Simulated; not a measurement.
# AlGaN2: two normal modes frozen in

Program: an electronic-structure code. Level of theory: DFT PBEsol, scalar-relativistic, plane waves, PAW. These are calculated values, not measurements.

### Step 1. The starting structure

Symmetry: P-4m2, No. 115, tetragonal system. The conventional cell has a = 3.141 Å, b = 3.141 Å, c = 4.424 Å, α = 90.00°, β = 90.00°, γ = 90.00°. Al (site symmetry -4m2) has 4 N at 1.89 Å as nearest neighbours. Ga (site symmetry -4m2) has 4 N at 1.95 Å as nearest neighbours. Around N (site symmetry 2mm) lie 2 Al at 1.89 Å and 2 Ga at 1.95 Å.

Coordinates:

```
CELL_PARAMETERS angstrom
3.14088 0.00000 0.00000
0.00000 3.14088 0.00000
0.00000 0.00000 4.42384
ATOMIC_POSITIONS crystal
Al 0.50000 0.50000 0.50000
Ga 0.00000 0.00000 0.00000
N 0.50000 0.00000 0.73826
N 0.00000 0.50000 0.26174
```

The structure comes from the Materials Project (structure only). Such an entry need not be the stable form.

### Step 7. Setting up the map

The energy is mapped over two normal modes frozen in (zone-centre modes of the cell shown).

First coordinate, amplitude of mode 4 (252 cm⁻¹), largest displacement: 11 values from −0.149 Å. Second coordinate, amplitude of mode 5 (252 cm⁻¹), largest displacement: 11 values from −0.149 Å.

Nothing else is relaxed (the cell and all other modes fixed). Energies count from the relaxed high-symmetry cell. Points are written as (first, second).

The patterns, per unit of each coordinate (Å):

```csv
atom,x1,y1,z1,x2,y2,z2
Al1,1.000,0.000,0.000,0.000,1.000,0.000
Ga2,-0.540,0.000,0.000,0.000,-0.540,0.000
N3,-0.100,0.000,0.000,0.000,0.863,0.000
N4,0.863,0.000,0.000,0.000,-0.100,0.000
```

(The set-up runs are not shown.)

### Step 8. Grid point (−0.030 Å, −0.030 Å)

The input, input.yaml:

```yaml
crystal:
  lattice:
    - [3.1426533583, 0.0, 0.0]
    - [0.0, 3.1426533583, 0.0]
    - [0.0, 0.0, 4.4229147126]
  atoms:
    - { symbol: Al, position: [0.490517567, 0.490517567, 0.5] }
    - { symbol: Ga, position: [0.0051219639, 0.0051219639, 0.0] }
    - { symbol: "N", position: [0.5009502521, -0.0081800697, 0.7396491362] }
    - { symbol: "N", position: [-0.0081800697, 0.5009502521, 0.2603508638] }
basis:
  ecutwfc: 520.0
kpoints:
  mp_grid: { grid: [8, 8, 6] }
hamiltonian:
  xc: pbesol
scf:
  occupations: { method: gaussian, width: 0.05 }
output:
  forces: true
  stress: true
  eigenvalues: true
```

Launch:

```
$ dft run input.yaml --threads 1 --pin off --max-ram 2048MiB --backend cpu --events-out ev --progress --plain --runs-dir out
```

What time and memory should one allow on 1 thread of Arm Neoverse V2, shared host?

About 8.3 s, with a peak of 0.4 GiB.
